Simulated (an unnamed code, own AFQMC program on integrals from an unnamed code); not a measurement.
# HSe (doublet): quantum Monte Carlo beside coupled cluster as a free ligand, def2-TZVP

How near does AFQMC come to the top of the ladder for HSe (doublet)?

Method: def2-TZVP, frozen cores; program: unnamed code, Gaussian basis, and an in-house AFQMC program on its integrals; all values are calculated.

To be run: PBE (unrestricted); CCSD(T) on UHF; r2SCAN (unrestricted); PBE0 (unrestricted); CCSDT(Q) on UHF; B3LYP (unrestricted); wB97M-V (unrestricted); B2PLYP (unrestricted); Phaseless AFQMC, CISD trial on UHF; Phaseless AFQMC, single-determinant trial on UHF; Free-projection AFQMC, CISD trial on UHF.

### 1 The geometry

The geometry is a PBE0/def2-SVP stationary point (not a proven minimum). No spin-orbit coupling is included. The filled d shell of Se may be among the frozen orbitals whatever the setting's name suggests; the logs give the count.

2 atoms, charge 0, spin multiplicity 2.

Atoms are counted from 1 here; the program's logs count them from 0.

Bond lengths: Se1–H2 1.474 Å.

### 2 PBE (unrestricted)

Input file in.yaml:

```yaml
crystal:
  periodic: [false, false, false]
  atoms:
    - {symbol: Se, position_ang: [0.858299, 0.255789, 1.171865]}
    - {symbol: H, position_ang: [0.174041, 1.558721, 1.250135]}
basis:
  gaussian: {orbitals: def2-TZVP}
magnetization: {spin_polarized: true, initial_magnetization: 1}
hamiltonian: {xc: {name: PBE}}
output: {orbitals: {seedname: orbitals}}
```

Launch:

```console
$ dft run in.yaml --threads 1 --pin off --events-out ev --progress --plain --max-ram 5120MiB --backend cpu
```

The program printed:

```text
Functional definition: PBE
  name "PBE"
  cite "Perdew, Burke & Ernzerhof, Phys. Rev. Lett. 77, 3865 (1996) doi:10.1103/PhysRevLett.77.3865"
  parent pbe
  parameter kappa = 0.804
  parameter beta = 0.06672455060314922
  exchange = pbe_x(kappa = kappa, mu = beta*pi^2/3)
  correlation = pbe_c(beta = beta)
431 factors; their error is unknown
mean field evaluation 1: about -65354.6578 eV, gradient 8.6e0 eV
mean field evaluation 2: about -65354.8372 eV, gradient 5.3e0 eV
mean field evaluation 4: about -65354.9643 eV, gradient 3.2e-1 eV
mean field evaluation 8: about -65354.9362 eV, gradient 1.0e-2 eV
mean field evaluation 16: about -65354.9371 eV, gradient 1.4e-1 eV
mean field -65354.93618932 eV, -2401.7496057907 hartree, gradient 4.2e-5 eV, S^2 0.752725; 3 other end points of the search recorded, 0 dependent functions left out
reference -65354.93621294 eV, -2401.7496066587 hartree; 18, 17 occupied and 36, 37 virtual orbitals, 431 factors
Total energy: -65354.93621294 eV, -2401.7496066587 hartree
```

Wall time 1.4 s (1 thread of AMD EPYC 7R13 (Zen 3), shared host); peak memory 0.72 GiB.

From the report: ⟨S²⟩ of the determinant 0.753 (pure doublet: 0.75).

### 3 CCSD(T) on UHF

Edit in.yaml of step 2 so:

```diff
@@ -8,3 +8,2 @@
 magnetization: {spin_polarized: true, initial_magnetization: 1}
-hamiltonian: {xc: {name: PBE}}
-output: {orbitals: {seedname: orbitals}}
+correlation: {method: ccsd_t, electrons: outside_noble_gas, hamiltonian_folder: ham}
```

Launch:

```console
$ dft run in.yaml --threads 1 --pin off --events-out ev --progress --plain --max-ram 15360MiB --backend cuda --devices 0, --max-vram 18GiB
```

The program printed, shortened:

```text
Functional definition: HF
  name "HF"
  cite "Fock, Z. Phys. 61, 126 (1930) doi:10.1007/BF01340294"
  parent pbe
[...]
374 factors; integrals over basis functions are off by at most 1.4e-3 eV
[...]
mean field -65318.47104847 eV, -2400.4095365813 hartree, gradient 6.7e-6 eV, S^2 0.761435; 2 other end points of the search recorded, 0 dependent functions left out
14 core orbitals not correlated: weight in the atoms' cores, before any rotation towards them, 1.000 or more for the frozen orbitals, at most 0.000 for the correlated occupied ones
reference -65318.47104847 eV, -2400.4095365813 hartree; 4, 3 occupied and 36, 37 virtual orbitals, 374 factors
second order -3.53611020 eV of doubles, -0.00000000 eV of singles
cycle   1  -3.98960479 eV  change   -4.5e-1 eV  update   4.7e-2
[...]
cycle   9  -4.14336497 eV  change    1.1e-6 eV  update   4.2e-6
perturbative correction -0.13350356 eV, -0.0049061652 hartree
Total energy: -65322.74791699 eV, -2400.5667086007 hartree
```

Run time: 2.8 s. Hardware: 1 × NVIDIA H100 80GB HBM3 with 1 thread of AMD EPYC 7R13 (Zen 3), shared host; peak host memory 0.81 GiB.

From the report: ⟨S²⟩ of the determinant 0.761 (pure doublet: 0.75); correlation -4.2769 eV; T1 0.010; largest double amplitude 0.05.

This run also writes the integrals to the folder ham.

### 4 r2SCAN (unrestricted)

Edit in.yaml of step 3 so:

```diff
@@ -8,2 +8,2 @@
 magnetization: {spin_polarized: true, initial_magnetization: 1}
-correlation: {method: ccsd_t, electrons: outside_noble_gas, hamiltonian_folder: ham}
+hamiltonian: {xc: {name: r2SCAN}}
```

Launch:

```console
$ dft run in.yaml --threads 1 --pin off --events-out ev --progress --plain --max-ram 5120MiB --backend cpu
```

The program printed:

```text
Functional definition: r2SCAN
  name "r2SCAN"
  cite "Furness, Kaplan, Ning, Perdew & Sun, J. Phys. Chem. Lett. 11, 8208 (2020) doi:10.1021/acs.jpclett.0c02405"
  cite "Furness, Kaplan, Ning, Perdew & Sun, J. Phys. Chem. Lett. 11, 9248 (2020) doi:10.1021/acs.jpclett.0c03077"
  parent r2scan
  parameter k0 = 0.174
  parameter k1 = 0.065
  parameter a1 = 4.9479
  exchange = r2scan_x(k0 = k0, k1 = k1, a1 = a1)
  correlation = r2scan_c
431 factors; their error is unknown
mean field evaluation 1: about -65364.3053 eV, gradient 6.5e0 eV
mean field evaluation 2: about -65364.4788 eV, gradient 3.0e0 eV
mean field evaluation 4: about -65364.5284 eV, gradient 3.1e-1 eV
mean field evaluation 8: about -65364.4999 eV, gradient 1.1e-2 eV
mean field evaluation 16: about -65364.5013 eV, gradient 1.8e-1 eV
mean field -65364.49990976 eV, -2402.1010660342 hartree, gradient 3.5e-5 eV, S^2 0.755174; 3 other end points of the search recorded, 0 dependent functions left out
reference -65364.49991792 eV, -2402.1010663342 hartree; 18, 17 occupied and 36, 37 virtual orbitals, 431 factors
Total energy: -65364.49991792 eV, -2402.1010663342 hartree
```

Run time: 3 s. Hardware: 1 thread of AMD EPYC 7R13 (Zen 3), shared host; peak memory 0.72 GiB.

From the report: ⟨S²⟩ of the determinant 0.755 (pure doublet: 0.75).

### 5 PBE0 (unrestricted)

Edit in.yaml of step 4 so:

```diff
@@ -8,2 +8,3 @@
 magnetization: {spin_polarized: true, initial_magnetization: 1}
-hamiltonian: {xc: {name: r2SCAN}}
+hamiltonian: {xc: {name: PBE0}}
+output: {orbitals: {seedname: orbitals}}
```

The command is unchanged.

The program printed:

```text
Functional definition: PBE0
  name "PBE0"
  cite "Adamo & Barone, J. Chem. Phys. 110, 6158 (1999) doi:10.1063/1.478522"
  cite "Perdew, Burke & Ernzerhof, Phys. Rev. Lett. 77, 3865 (1996) doi:10.1103/PhysRevLett.77.3865"
  parent pbe
  parameter a = 0.25
  parameter kappa = 0.804
  parameter beta = 0.06672455060314922
  exchange = (1 - a)*pbe_x(kappa = kappa, mu = beta*pi^2/3) + a*exact_x
  correlation = pbe_c(beta = beta)
374 factors; integrals over basis functions are off by at most 1.4e-3 eV
mean field evaluation 1: about -65356.9443 eV, gradient 5.3e0 eV
mean field evaluation 2: about -65357.0672 eV, gradient 1.7e0 eV
mean field evaluation 4: about -65357.0790 eV, gradient 3.3e-1 eV
mean field evaluation 8: about -65357.0925 eV, gradient 4.5e-3 eV
mean field evaluation 16: about -65357.0925 eV, gradient 7.6e-5 eV
mean field -65357.09248707 eV, -2401.8288482714 hartree, gradient 7.6e-5 eV, S^2 0.753954; 0 other end points of the search recorded, 0 dependent functions left out
reference -65357.09250478 eV, -2401.8288489222 hartree; 18, 17 occupied and 36, 37 virtual orbitals, 374 factors
Total energy: -65357.09250478 eV, -2401.8288489222 hartree
```

It took 1.8 s on 1 thread of AMD EPYC 7R13 (Zen 3), shared host; peak memory 0.72 GiB.

From the report: ⟨S²⟩ of the determinant 0.754 (pure doublet: 0.75).

### 6 CCSDT(Q) on UHF

Edit in.yaml of step 5 so:

```diff
@@ -8,3 +8,2 @@
 magnetization: {spin_polarized: true, initial_magnetization: 1}
-hamiltonian: {xc: {name: PBE0}}
-output: {orbitals: {seedname: orbitals}}
+correlation: {method: ccsdt_q, electrons: outside_noble_gas}
```

Launch:

```console
$ dft run in.yaml --threads 1 --pin off --events-out ev --progress --plain --max-ram 15360MiB --backend cuda --devices 0, --max-vram 18GiB
```

The program printed, shortened:

```text
Functional definition: HF
  name "HF"
  cite "Fock, Z. Phys. 61, 126 (1930) doi:10.1007/BF01340294"
  parent pbe
[...]
575 factors; integrals over basis functions are off by at most 2.6e-7 eV
[...]
mean field -65318.47105984 eV, -2400.4095369992 hartree, gradient 8.0e-7 eV, S^2 0.761435; 2 other end points of the search recorded, 0 dependent functions left out
14 core orbitals not correlated: weight in the atoms' cores, before any rotation towards them, 1.000 or more for the frozen orbitals, at most 0.000 for the correlated occupied ones
reference -65318.47105984 eV, -2400.4095369992 hartree; 4, 3 occupied and 36, 37 virtual orbitals, 575 factors
second order -3.53613455 eV of doubles, -0.00000000 eV of singles
cycle   1  -3.98961377 eV  change   -4.5e-1 eV  update   5.5e-2
[...]
cycle  14  -4.29546771 eV  change    7.3e-7 eV  update   1.7e-7
perturbative correction -0.00422083 eV, -0.0001551125 hartree
Total energy: -65322.77074838 eV, -2400.5675476386 hartree
```

Wall time 3.8 s (1 × NVIDIA H100 80GB HBM3 with 1 thread of AMD EPYC 7R13 (Zen 3), shared host); peak host memory 0.82 GiB.

From the report: ⟨S²⟩ of the determinant 0.761 (pure doublet: 0.75); correlation -4.2997 eV; T1 0.010; largest double amplitude 0.06.

### 7 B3LYP (unrestricted)

Edit in.yaml of step 6 so:

```diff
@@ -8,2 +8,2 @@
 magnetization: {spin_polarized: true, initial_magnetization: 1}
-correlation: {method: ccsdt_q, electrons: outside_noble_gas}
+hamiltonian: {xc: {name: B3LYP}}
```

Launch:

```console
$ dft run in.yaml --threads 1 --pin off --events-out ev --progress --plain --max-ram 5120MiB --backend cpu
```

The program printed, shortened:

```text
Functional definition: B3LYP
  name "B3LYP"
  cite "Stephens, Devlin, Chabalowski & Frisch, J. Phys. Chem. 98, 11623 (1994) doi:10.1021/j100096a001"
  cite "Becke, Phys. Rev. A 38, 3098 (1988) doi:10.1103/PhysRevA.38.3098"
  cite "Lee, Yang & Parr, Phys. Rev. B 37, 785 (1988) doi:10.1103/PhysRevB.37.785"
  cite "Vosko, Wilk & Nusair, Can. J. Phys. 58, 1200 (1980) doi:10.1139/p80-159"
[...]
374 factors; integrals over basis functions are off by at most 1.4e-3 eV
[...]
mean field -65365.92688441 eV, -2402.1535063855 hartree, gradient 2.1e-5 eV, S^2 0.752731; 0 other end points of the search recorded, 0 dependent functions left out
reference -65365.92704300 eV, -2402.1535122137 hartree; 18, 17 occupied and 36, 37 virtual orbitals, 374 factors
Total energy: -65365.92704300 eV, -2402.1535122137 hartree
```

It took 1.9 s on 1 thread of AMD EPYC 7R13 (Zen 3), shared host; peak memory 0.72 GiB.

From the report: ⟨S²⟩ of the determinant 0.753 (pure doublet: 0.75).

### 8 wB97M-V (unrestricted)

Edit in.yaml of step 7 so:

```diff
@@ -8,2 +8,3 @@
 magnetization: {spin_polarized: true, initial_magnetization: 1}
-hamiltonian: {xc: {name: B3LYP}}
+hamiltonian: {xc: {name: wB97M-V}}
+output: {orbitals: {seedname: orbitals}}
```

The command is unchanged.

The program printed, shortened:

```text
Functional definition: wB97M-V
  name "wB97M-V"
  cite "Mardirossian & Head-Gordon, J. Chem. Phys. 144, 214110 (2016) doi:10.1063/1.4952647"
  cite "Becke, J. Chem. Phys. 107, 8554 (1997) doi:10.1063/1.475007"
  cite "Vydrov & Van Voorhis, J. Chem. Phys. 133, 244103 (2010) doi:10.1063/1.3521275"
  # Of w^i u^j: cxij and so on, Table III.
[...]
  gx(w, u) = 1 - cx + cx01*u + cx10*w
  gss(w, u) = css00 + css04*u^4 + css10*w + css20*w^2 + css43*w^4*u^3
  gos(w, u) = cos00 + cos10*w + (cos20 + cos21*u)*w^2 + (cos60 + cos61*u)*w^6
[...]
      + integral(e_c_pw_mod_opposite_spin*gos(b97_w_opposite, b97_u_opposite)) + vv10(b, c)
374 factors; integrals over basis functions are off by at most 1.4e-3 eV
82 factors; integrals over basis functions are off by at most 8.3e-5 eV
[...]
mean field -65361.10242913 eV, -2401.9762109239 hartree, gradient 3.9e-5 eV, S^2 0.752655; 0 other end points of the search recorded, 0 dependent functions left out
reference -65361.10245608 eV, -2401.9762119144 hartree; 18, 17 occupied and 36, 37 virtual orbitals, 374 factors
Total energy: -65361.10245608 eV, -2401.9762119144 hartree
```

Wall time 6 s (1 thread of AMD EPYC 7R13 (Zen 3), shared host); peak memory 1.2 GiB.

From the report: ⟨S²⟩ of the determinant 0.753 (pure doublet: 0.75).

[end of part 1 of 2]
